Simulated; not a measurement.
The system is InPt.

```
CELL_PARAMETERS angstrom
1.58244 0.91362 4.32863
-1.58244 0.91362 4.32863
0.00000 -1.82725 4.32863
ATOMIC_POSITIONS crystal
Pt 0.00000 0.00000 0.00000
In 0.50000 0.50000 0.50000
```

The cell comes from a database or a generator and needn't be the stable form of this composition.

```yaml
Program: an electronic-structure code
Task: single point
Functional: PBE
Potentials_or_basis: built-in PAW
Cutoff: "420 eV (not typed: the program's choice for these potentials)"
k_mesh: 10 × 10 × 10
Occupations: fermi-dirac, width 0.05 eV
Spin: no spin polarisation
```

On this cell: pressure -0.4 GPa; largest force under 0.003 eV/Å; band gap on the k mesh none (metal or under the smearing width).

The same run follows on a disturbed copy (atoms moved at random, drawn with an rms of 0.05 Å):

```xyz
2
Lattice="1.5824 0.9136 4.3286 -1.5824 0.9136 4.3286 0.0000 -1.8272 4.3286" Properties=species:S:1:pos:R:3 pbc="T T T"
Pt   -0.0815   -0.0219   -0.0049
In   -0.0676   -0.0141    6.5085
```

**Question.** What changes?

**Answer.** The energy (extrapolated to zero smearing) moves by +1.0 meV/atom; pressure -0.3 GPa; largest force 0.165 eV/Å; band gap on the k mesh none (metal or under the smearing width).

Forces in eV/Å, atoms in the order of the input:
```
Pt   0.033  0.018  0.161
In  -0.033 -0.018 -0.161
```

Stress tensor (GPa, compression positive):
```
-0.60 -0.02  0.02
-0.02 -0.58  0.01
 0.02  0.01  0.18
```

Of two timed runs behind this (PBE single point; inputs of 2 atoms), the shorter took 1.5 s of wall time and the longer 6.6 s, on 2 threads of Intel Xeon 6975P-C (Granite Rapids). Launch command: `dft run input.yaml --threads 2 --pin off --max-ram 5120MiB --backend cpu --events-out ev --progress --plain --runs-dir out`. The hosts were shared with other jobs. The program was a development build.
